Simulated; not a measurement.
# TiRh: varying the input

The task: vary one input for TiRh at random, run each variation, and where one fails, undo its changes one group at a time.

Computed with an electronic-structure code (DFT PBE, scalar-relativistic, plane waves, PAW for the reference; the trials change it, as their inputs show, unless a step's input says otherwise).

10 further runs of the same task are left out: 7 that didn't finish, 3 set aside as unsound or not needed.

## (1) Starting point

Symmetry: Pm-3m, No. 221, cubic system. The conventional cell has a = 3.115 Å, b = 3.115 Å, c = 3.115 Å, α = 90.00°, β = 90.00°, γ = 90.00°. Around Ti (site symmetry m-3m) lie 8 Rh at 2.70 Å. Around Rh (site symmetry m-3m) lie 8 Ti at 2.70 Å.

As a file:

```xyz
2
Lattice="3.1152 0.0000 0.0000 0.0000 3.1152 0.0000 0.0000 0.0000 3.1152" Properties=species:S:1:pos:R:3 pbc="T T T"
Ti    1.5576    1.5576    1.5576
Rh    0.0000    0.0000    0.0000
```

Source of the structure: the Materials Project (structure only). It is taken as it stands there.

## (2) The reference input

input.yaml

```yaml
crystal:
  lattice:
    - [3.115202, 0.0, 0.0]
    - [0.0, 3.115202, 0.0]
    - [0.0, 0.0, 3.115202]
  atoms:
    - { symbol: Ti, position: [0.5, 0.5, 0.5] }
    - { symbol: Rh, position: [0.0, 0.0, 0.0] }
basis:
  ecutwfc: 420
kpoints:
  mp_grid: { grid: [6, 6, 6] }
hamiltonian:
  xc: pbe
scf:
  occupations: { method: gaussian, width: 0.1 }
output:
  forces: true
  stress: true
  eigenvalues: true
```

Its results, from an earlier run: -4451.9988 eV/atom at zero smearing, pressure -0.64 GPa, largest force 0.000 eV/Å, no gap on the mesh, in 6 SCF cycles and 2.9 s.

These settings were drawn at random to show what each does; none of the numbers is a converged property of the crystal. Energies are extrapolated to zero smearing. Many trials also carry a cap on SCF cycles, which stays when other changes are undone.

## (3) Trial 1

Edit input.yaml of step 2 so:

```diff
@@ -9,3 +9,3 @@
 basis:
-  ecutwfc: 420
+  ecutwfc: 270
 kpoints:
@@ -13,5 +13,7 @@
 hamiltonian:
-  xc: pbe
+  xc: rpbe
+  hubbard: { sites: [{ species: Ti, l: d, u_eff: 9.3 }] }
 scf:
-  occupations: { method: gaussian, width: 0.1 }
+  occupations: { method: tetrahedron }
+  n_extra_bands: 2
 output:
```

On the command line:

```console
$ dft run input.yaml --threads 1 --pin off --max-ram 1331MiB --backend cpu --events-out ev --progress --plain --runs-dir out
```

The program printed, shortened:

```text
Warning: output.forces, output.stress, relax.cell or npt_langevin: where a Kohn–Sham band that disperses or a degenerate level is filled in part under the method tetrahedron, the forces or the stress that this run publishes need not agree with its energy (scf.occupations.method in the [...]
Warning: basis.ecutwfc = 270 eV is below the records' recommended 420 eV, and the density's cutoff is lower with it unless basis.ecutrho_ratio is high enough to keep the records' density cutoff: compare with a run at a higher cutoff
Warning: RAYON_NUM_THREADS=1 ignored (pool sized by the plan → 1); use --threads N
Ti: projections on atomic orbitals take those of the free atom [Ne] 3s2 3p6 3d2 4s2, of charge +0.00 (hamiltonian.pseudopotentials.projection_atoms); the dataset's partial waves leave at most 4.1e-7 of an orbital's norm unspanned inside its sphere
Rh: projections on atomic orbitals take those of the free atom [Ar 3d10] 4s2 4p6 4d8 5s1, of charge +0.00 (hamiltonian.pseudopotentials.projection_atoms); the dataset's partial waves leave at most 8.9e-6 of an orbital's norm unspanned inside its sphere
scf.n_extra_bands = 2 over 15 filled bands (N_el = 29.0): the run solves 17 bands
[...]
Pseudopotentials: kind: paw
Pseudopotential: Ti, paw, valence charge 12, recommended cutoff 420 eV (normal), Ti.paw
Pseudopotential: Rh, paw, valence charge 17, recommended cutoff 420 eV (normal), Rh.paw
Functional definition: RPBE
[...]
Crystal: 2 atoms, lattice volume = 30.231 Å³
Basis set: ecut = 270 eV, 305 PW (Γ), exchange–correlation on 36×36×36 points (8 copies of the dense FFT grid, shifted against one another)
Bands: 17, of which v1, the nominal top of the filled ones, is band 15 counted from 1 (14 counted from 0)
Symmetry: 48 space group operations
Space group: Pm-3m (ITA 221), of the structure as read, at distance tolerance 3.1e-5 Å
k-points: 20 of 216
[...]
SCF iter   1: F=—  HF=-8907.380612 eV  |F-HF|=—  |Δ(HF+E_count)|=         —  Δρ=1.47e-1  dr2=7.27e0  ethr=3.10e-3  ⟨swp⟩=3.2  Hψ=1320  notcnv=0
[...]
SCF iter  14: F=-8906.248458 eV  HF=-8906.248458 eV  |F-HF|=2.79e-9  |Δ(HF+E_count)|=   6.84e-7  Δρ=2.69e-6  dr2=3.36e-9  ethr=3.45e-10  ⟨swp⟩=3.2  Hψ=1003  notcnv=0
[...]
SCF converged after 14 iterations
Stability not checked: this state was not tested for a lower state beside it, because cold or Methfessel-Paxton smearing, or corrected tetrahedra, fill the levels in a way that the test cannot read (fill_not_monotonic; see scf.lower_state_search)
Free energy (F): -8906.248458 eV
[...]
E sigma→0 (E₀):  -8906.248458 eV
Entropy (-TS):   -0.005507 eV (-2.754 meV/atom)
Fermi energy:    19.174127 eV
[...]
--- Forces (eV/Å), atoms counted from 1 ---
  atom   1  Ti     0.00000000    -0.00000000    -0.00000000
  atom   2  Rh    -0.00000000    -0.00000000    -0.00000000
[...]
--- Stress (GPa, compression-positive) ---
       17.811806       0.000000       0.000000
        0.000000      17.811806       0.000000
        0.000000       0.000000      17.811806
  P = ⅓ Tr σ = 17.8118 GPa (178.118 kbar)
--- Band table (eV; the first three rows and the last of 20) ---
  k-point 0: bands = ["-59.7434", "-40.9366", "-27.5583", "-27.5583", "-27.5583", "-16.8846", "-16.8846", "-16.8846", "11.0056", "14.5008", "14.5008", "16.7992", "16.7992", "16.7992", "21.1274", "21.1274", "21.1274"]
[...]
Occupation matrices written to <dir>
```

Run time: 5.4 s. Hardware: 1 thread of an x86-64 CPU, shared host; peak memory 0.3 GiB.

The run converges in 14 SCF iterations on 20 irreducible k-points: pressure 17.81 GPa, no gap on the mesh. It warns that the cutoff lies under the recommended one; that the count of filled bands differs between k-points; that forces and stress under tetrahedra may miss the energy's slope. Under a U the state reached may not be the lowest.

## (4) Trial 2

input.yaml

```yaml
crystal:
  lattice:
    - [3.115202, 0.0, 0.0]
    - [0.0, 3.115202, 0.0]
    - [0.0, 0.0, 3.115202]
  atoms:
    - { symbol: Ti, position: [0.5, 0.5, 0.5], spin: 0.5 }
    - { symbol: Rh, position: [0.0, 0.0, 0.0], spin: 0.5 }
basis:
  ecutwfc: 420
kpoints:
  mp_grid: { grid: [2, 2, 2] }
hamiltonian:
  xc: revpbe
  dispersion: d3bj
scf:
  occupations: { method: gaussian, width: 0.1 }
  lower_state_search: "off"
  mixing: { algorithm: msr1, q_tf: 0.75 }
  initial_density: { chi_scale: 0, normalization: atom }
  max_iter: 300
output:
  forces: true
  stress: true
  eigenvalues: true
  populations: true
magnetization:
  spin_polarized: true
```

On the command line:

```console
$ dft run input.yaml --threads 1 --pin off --max-ram 1331MiB --backend cpu --events-out ev --progress --plain --runs-dir out
```

The program printed, shortened:

```text
[...]
SCF converged after 16 iterations
Magnetization: 0.3737 μB (14.6868 up, 14.3132 down)
Absolute magnetization: 0.3782 μB (∫|ρ↑−ρ↓|, with the PAW one-centre terms)
Spin contamination: 0.0003 ħ² per cell (⟨S²⟩ above its minimum at these occupations)
Per-site moments (μB) at R_I (Å): [(0.1666368863288068, 1.1128606788420377), (0.17216535034392066, 1.1128606788420377)]
Free energy (F): -8913.318808 eV
[...]
E sigma→0 (E₀):  -8913.310377 eV
Entropy (-TS):   -0.016862 eV (-8.431 meV/atom)
Fermi energy:    18.889003 eV
[...]
--- Forces (eV/Å), atoms counted from 1 ---
  atom   1  Ti    -0.00000000    -0.00000000     0.00000000
  atom   2  Rh    -0.00000000    -0.00000000    -0.00000000
[...]
--- Stress (GPa, compression-positive) ---
       -6.415323       0.000000       0.000000
        0.000000      -6.415323       0.000000
        0.000000       0.000000      -6.415323
  P = ⅓ Tr σ = -6.4153 GPa (-64.153 kbar)
--- Band table (eV; the first three rows and the last of 8) ---
  k-point 0 ↑: bands = ["-59.6110", "-38.7347", "-27.5620", "-27.5620", "-27.5620", "-14.8747", "-14.8747", "-14.8747", "10.9668", "13.5421", "13.5421", "16.5514", "16.5514", "16.5514", "19.5875", "19.5875", "21.2552", "21.2552", "21.2552"]
[...]
--- Löwdin populations: 2 sites ---
  site symbol       q [e]    m [muB]
     0     Ti     11.7721     0.2141
     1     Rh     17.1256     0.1605
  spilling = 0.003525 (of n_electrons = 29.000000)
```

Wall time 3.6 s (1 thread of an x86-64 CPU, shared host); peak memory 0.3 GiB.

The run converges in 16 SCF iterations on 4 irreducible k-points: pressure -6.42 GPa, no gap on the mesh, cell moment 0.37 μB.

## (5) Trial 3

Edit input.yaml of step 2 so:

```diff
@@ -15,3 +15,3 @@
 scf:
-  occupations: { method: gaussian, width: 0.1 }
+  occupations: { method: fermi_dirac, width: 0.0014 }
 output:
```

On the command line:

```console
$ dft run input.yaml --threads 1 --pin off --max-ram 1331MiB --backend cpu --events-out ev --progress --plain --runs-dir out
```

The program printed, shortened:

```text
Warning: RAYON_NUM_THREADS=1 ignored (pool sized by the plan → 1); use --threads N
[...]
Pseudopotentials: kind: paw
Pseudopotential: Ti, paw, valence charge 12, recommended cutoff 420 eV (normal), Ti.paw
Pseudopotential: Rh, paw, valence charge 17, recommended cutoff 420 eV (normal), Rh.paw
Functional definition: PBE
[...]
Crystal: 2 atoms, lattice volume = 30.231 Å³
Basis set: ecut = 420 eV, 619 PW (Γ), exchange–correlation on 48×48×48 points (8 copies of the dense FFT grid, shifted against one another)
Bands: 19, of which v1, the nominal top of the filled ones, is band 15 counted from 1 (14 counted from 0)
Symmetry: 48 space group operations
Space group: Pm-3m (ITA 221), of the structure as read, at distance tolerance 3.1e-5 Å
k-points: 20 of 216
[...]
SCF iter   1: F=—  HF=-8903.994259 eV  |F-HF|=—  |Δ(HF+E_count)|=         —  Δρ=5.90e-3  dr2=1.10e-2  ethr=1.77e-3  ⟨swp⟩=4.9  Hψ=1541  notcnv=0
[...]
SCF iter   8: F=-8903.994145 eV  HF=-8903.994145 eV  |F-HF|=2.56e-8  |Δ(HF+E_count)|=   4.03e-8  Δρ=9.28e-6  dr2=3.10e-8  ethr=3.45e-10  ⟨swp⟩=3.9  Hψ=1253  notcnv=0
[...]
SCF converged after 8 iterations
Free energy (F): -8903.994145 eV
[...]
E sigma→0 (E₀):  -8903.994031 eV
Entropy (-TS):   -0.000229 eV (-0.114 meV/atom)
Fermi energy:    18.256962 eV
[...]
--- Forces (eV/Å), atoms counted from 1 ---
  atom   1  Ti     0.00000000    -0.00000000     0.00000000
  atom   2  Rh    -0.00000000     0.00000000     0.00000000
[...]
--- Stress (GPa, compression-positive) ---
       -0.627706      -0.000000       0.000000
       -0.000000      -0.627706       0.000000
        0.000000       0.000000      -0.627706
  P = ⅓ Tr σ = -0.6277 GPa (-6.277 kbar)
--- Band table (eV; the first three rows and the last of 20) ---
  k-point 0: bands = ["-60.5414", "-39.2999", "-28.4070", "-28.4070", "-28.4070", "-15.4406", "-15.4406", "-15.4406", "10.8658", "13.2069", "13.2069", "15.9995", "15.9995", "15.9995", "19.0769", "19.0769", "20.7064", "20.7064", "20.7064"]
[...]
```

It took 2.8 s on 1 thread of an x86-64 CPU, shared host; peak memory 0.3 GiB.

The run converges in 8 SCF iterations on 20 irreducible k-points: energy 1.76 meV per atom above the reference, pressure -0.63 GPa, no gap on the mesh.

## (6) Trial 4

Edit input.yaml of step 2 so:

```diff
@@ -10,4 +10,5 @@
   ecutwfc: 420
+  ecutrho_ratio: 8
 kpoints:
-  mp_grid: { grid: [6, 6, 6] }
+  mp_grid: { grid: [4, 4, 4] }
 hamiltonian:
@@ -16,2 +17,8 @@
   occupations: { method: gaussian, width: 0.1 }
+  mixing:
+    algorithm: anderson
+    preconditioner: ldos
+    globalisation: backtrack
+  max_iter: 80
+  convergence: { dr2_threshold: "1e-7 eV" }
 output:
```

On the command line:

```console
$ dft run input.yaml --threads 1 --pin off --max-ram 1331MiB --backend cpu --events-out ev --progress --plain --runs-dir out
```

The program printed, shortened:

```text
Warning: output.stress: scf.convergence.dr2_threshold = 1e-7 eV (the SCF's general default) is looser than the 2e-10 eV advised for a printed stress (1e-10 eV for each atom of the cell: 2). What an SCF threshold leaves in a stress goes as its square root, and in the free energy as the [...]
Warning: RAYON_NUM_THREADS=1 ignored (pool sized by the plan → 1); use --threads N
[...]
Pseudopotentials: kind: paw
Pseudopotential: Ti, paw, valence charge 12, recommended cutoff 420 eV (normal), Ti.paw
Pseudopotential: Rh, paw, valence charge 17, recommended cutoff 420 eV (normal), Rh.paw
Functional definition: PBE
[...]
Crystal: 2 atoms, lattice volume = 30.231 Å³
Basis set: ecut = 420 eV, 619 PW (Γ), exchange–correlation on 60×60×60 points (8 copies of the dense FFT grid, shifted against one another)
Bands: 19, of which v1, the nominal top of the filled ones, is band 15 counted from 1 (14 counted from 0)
Symmetry: 48 space group operations
Space group: Pm-3m (ITA 221), of the structure as read, at distance tolerance 3.1e-5 Å
k-points: 10 of 64
[...]
SCF iter   7: F=-8903.950269 eV  HF=-8903.950269 eV  |F-HF|=1.04e-9  |Δ(HF+E_count)|=   9.67e-8  Δρ=3.12e-6  dr2=1.66e-9  ethr=1.03e-10  ⟨swp⟩=2.9  Hψ=664  notcnv=0
[...]
SCF converged after 7 iterations
Stability not checked: this state was not tested for a lower state beside it, because the mixer in use, unlike msr1, does not test its closes by its own steps (another_mixer; see scf.mixing.algorithm and scf.lower_state_search)
Free energy (F): -8903.950269 eV
[...]
E sigma→0 (E₀):  -8903.936453 eV
Entropy (-TS):   -0.027631 eV (-13.815 meV/atom)
Fermi energy:    18.249231 eV
[...]
--- Forces (eV/Å), atoms counted from 1 ---
  atom   1  Ti     0.00000000    -0.00000000     0.00000000
  atom   2  Rh    -0.00000000     0.00000000     0.00000000
[...]
--- Stress (GPa, compression-positive) ---
        0.428448       0.000000       0.000000
        0.000000       0.428448       0.000000
        0.000000       0.000000       0.428448
  P = ⅓ Tr σ = 0.4284 GPa (4.284 kbar)
--- Band table (eV; the first three rows and the last of 10) ---
  k-point 0: bands = ["-60.4565", "-39.2869", "-28.3282", "-28.3282", "-28.3282", "-15.4291", "-15.4291", "-15.4291", "10.8691", "13.2401", "13.2401", "16.0451", "16.0451", "16.0451", "19.1034", "19.1034", "20.7225", "20.7225", "20.7225"]
[...]
```

Run time: 2.1 s. Hardware: 1 thread of an x86-64 CPU, shared host; peak memory 0.31 GiB.

The run converges in 7 SCF iterations on 10 irreducible k-points: energy 30.5 meV per atom above the reference, pressure 0.43 GPa, no gap on the mesh. It warns that the typed SCF threshold is loose for the stress.

## (7) Trial 5

input.yaml

```yaml
crystal:
  lattice:
    - [3.115202, 0.0, 0.0]
    - [0.0, 3.115202, 0.0]
    - [0.0, 0.0, 3.115202]
  atoms:
    - { symbol: Ti, position: [0.5, 0.5, 0.5] }
    - { symbol: Rh, position: [0.0, 0.0, 0.0] }
  symmetry: { detect: false }
basis:
  ecutwfc: 420
kpoints:
  mp_grid: { kspacing: 1.4 }
hamiltonian:
  xc: pbe
  hubbard: { sites: [{ species: Rh, l: d, u_eff: 0.55 }] }
scf:
  occupations: { method: tetrahedron, width: 0.05 }
  mixing: { beta: 0.48, ndim: 2, preconditioner: kerker }
  initial_density: { chi_scale: 0, normalization: atom }
  max_iter: 8
  convergence: { dr2_threshold: "1e-18 eV" }
output:
  forces: true
  stress: true
  eigenvalues: true
```

On the command line:

```console
$ dft run input.yaml --threads 1 --pin off --max-ram 1331MiB --backend cpu --events-out ev --progress --plain --runs-dir out
```

The program printed:

```text
Warning: output.forces, output.stress, relax.cell or npt_langevin: where a Kohn–Sham band that disperses or a degenerate level is filled in part under the method tetrahedron, the forces or the stress that this run publishes need not agree with its energy (scf.occupations.method in the input reference, under Limitations); prefer a smearing scheme for the forces or the stress
Warning: scf.occupations.width is set but nothing reads it: it is the width of a smearing, and this deck's scf.occupations.method fills the bands without one; leave width out of the next deck (a restart compares it), or set method to a smearing (fermi_dirac, gaussian, methfessel_paxton, cold)
Warning: RAYON_NUM_THREADS=1 ignored (pool sized by the plan → 1); use --threads N
Ti: projections on atomic orbitals take those of the free atom [Ne] 3s2 3p6 3d2 4s2, of charge +0.00 (hamiltonian.pseudopotentials.projection_atoms); the dataset's partial waves leave at most 4.1e-7 of an orbital's norm unspanned inside its sphere
Rh: projections on atomic orbitals take those of the free atom [Ar 3d10] 4s2 4p6 4d8 5s1, of charge +0.00 (hamiltonian.pseudopotentials.projection_atoms); the dataset's partial waves leave at most 8.9e-6 of an orbital's norm unspanned inside its sphere
band count auto-derived: 23 (N_el = 29.0; filled up to band 15; 19 by the electrons, moments and atoms)
Engine: dft, x86_64-unknown-linux-gnu
Pseudopotentials: kind: paw
Pseudopotential: Ti, paw, valence charge 12, recommended cutoff 420 eV (normal), Ti.paw
Pseudopotential: Rh, paw, valence charge 17, recommended cutoff 420 eV (normal), Rh.paw
Functional definition: PBE
  parameter kappa = 0.804
  parameter beta = 0.06672455060314922
  exchange = pbe_x(kappa = kappa, mu = beta*pi^2/3)
  correlation = pbe_c(beta = beta)
Crystal: 2 atoms, lattice volume = 30.231 Å³
Basis set: ecut = 420 eV, 619 PW (Γ), exchange–correlation on 48×48×48 points (8 copies of the dense FFT grid, shifted against one another)
Bands: 23, of which v1, the nominal top of the filled ones, is band 15 counted from 1 (14 counted from 0)
Symmetry: 1 space group operations
k-points: 8
Non-local potential: Ti, projectors of the file, l = 0: 3, l = 1: 2, l = 2: 3, l = 3: 1
Non-local potential: Rh, projectors of the file, l = 0: 3, l = 1: 2, l = 2: 2, l = 3: 1
PAW form: soft (Blöchl's): semilocal exchange-correlation on the pseudo side does not see the compensation charge
PAW one-centre angular grid: Ti, 590 points (default); XC on 64 Gauss nodes
PAW one-centre angular grid: Rh, 590 points (default); XC on 64 Gauss nodes
Initial density: superposition of atomic densities (neutral atoms: chi_scale 0, normalization atom)
Initial wavefunctions: pseudopotential atomic-orbital guess
Functional: x = pbe(κ = 0.804, μ = 0.2195149727645171), c = pbe(β = 0.06672455060314922)
SCF iter   1: F=—  HF=-8902.727891 eV  |F-HF|=—  |Δ(HF+E_count)|=         —  Δρ=1.02e-1  dr2=3.13e0  ethr=3.10e-3  ⟨swp⟩=4.0  Hψ=720  notcnv=0
SCF iter   2: F=—  HF=-8902.222593 eV  |F-HF|=—  |Δ(HF+E_count)|=   5.05e-1  Δρ=3.43e-2  dr2=4.70e-1  ethr=3.10e-3  ⟨swp⟩=2.4  Hψ=363  notcnv=0  defer=20
SCF iter   3: F=—  HF=-8902.201959 eV  |F-HF|=—  |Δ(HF+E_count)|=   2.06e-2  Δρ=1.34e-2  dr2=3.87e-2  ethr=1.62e-3  ⟨swp⟩=2.0  Hψ=229  notcnv=0  defer=20
SCF iter   4: F=—  HF=-8902.200936 eV  |F-HF|=—  |Δ(HF+E_count)|=   1.02e-3  Δρ=6.72e-3  dr2=8.22e-3  ethr=1.33e-4  ⟨swp⟩=2.5  Hψ=288  notcnv=0  defer=14
SCF iter   5: F=—  HF=-8902.206141 eV  |F-HF|=—  |Δ(HF+E_count)|=   5.21e-3  Δρ=3.46e-3  dr2=2.64e-3  ethr=2.83e-5  ⟨swp⟩=2.5  Hψ=274  notcnv=0  defer=14
SCF iter   6: F=—  HF=-8902.204936 eV  |F-HF|=—  |Δ(HF+E_count)|=   1.20e-3  Δρ=3.20e-3  dr2=3.61e-3  ethr=9.10e-6  ⟨swp⟩=3.6  Hψ=659  notcnv=0
SCF iter   7: F=—  HF=-8902.206231 eV  |F-HF|=—  |Δ(HF+E_count)|=   1.29e-3  Δρ=1.33e-3  dr2=6.08e-4  ethr=9.10e-6  ⟨swp⟩=2.0  Hψ=585  notcnv=0
SCF iter   8: F=—  HF=-8902.205801 eV  |F-HF|=—  |Δ(HF+E_count)|=   4.29e-4  Δρ=4.58e-4  dr2=4.30e-5  ethr=2.09e-6  ⟨swp⟩=1.9  Hψ=496  notcnv=0
Occupation matrices written to <dir>
Error: did not converge after 8 iterations: dr2 = 4.30e-5 (threshold 1.00e-18), under the density mixer `msr1`, which `scf.mixing.algorithm: auto` chose by the deck's other keys (type `scf.mixing.algorithm: msr1` to keep it); raise `scf.max_iter`, which need not help a stalled SCF, or adjust the mixing (`scf.mixing`) or, under a smearing, its width (`scf.occupations.width`, in either direction: another width is another result); this run sums exchange and correlation on more points than the dense box has (`basis.xc_grid`), where a deck that converges on the dense box may not converge: try another level (where the key is left out runs that use forces, runs that use the stress, dielectric runs by a finite field, finite-displacement phonons, runs of phonons.displacement_patterns under a GGA or a meta-GGA, phonons by method: dfpt, dielectric runs by the response, runs on support functions, runs on PAW files under a meta-GGA or a hybrid on one, runs at kind: all_electron or under a hybrid on a GGA, runs under a text's formulas of a gradient, and runs on PAW files that evaluate rPW86 or Becke's exchange or LYP's correlation can take a finer level, which can go by the root key accuracy; a number is taken as typed), or, where it is served, `1`, the dense box, on which forces and the stress change with where the atoms sit on the grid; a lower level also moves a field's Born charges, by the response (dielectric, § Limitations, in the input reference) or by a finite field; under a meta-GGA, try another mixer (`scf.mixing.algorithm: anderson` or `broyden`); mind that the stability of the state on which such a run converges can go unchecked at the default of `scf.lower_state_search`; see `basis.xc_grid`, Limitations — the other mixer that `auto` picks from is left to try (`scf.mixing.algorithm: broyden`); it can need more iterations, either can converge an SCF that the other leaves open, and the two can end on different states; the input reference at `scf.mixing.algorithm` says more, and from which start to try it
```

It took 3.6 s on 1 thread of an x86-64 CPU, shared host; peak memory 0.27 GiB.

The run stops unconverged after 8 SCF iterations.

(Part 1 of 2 ends here.)
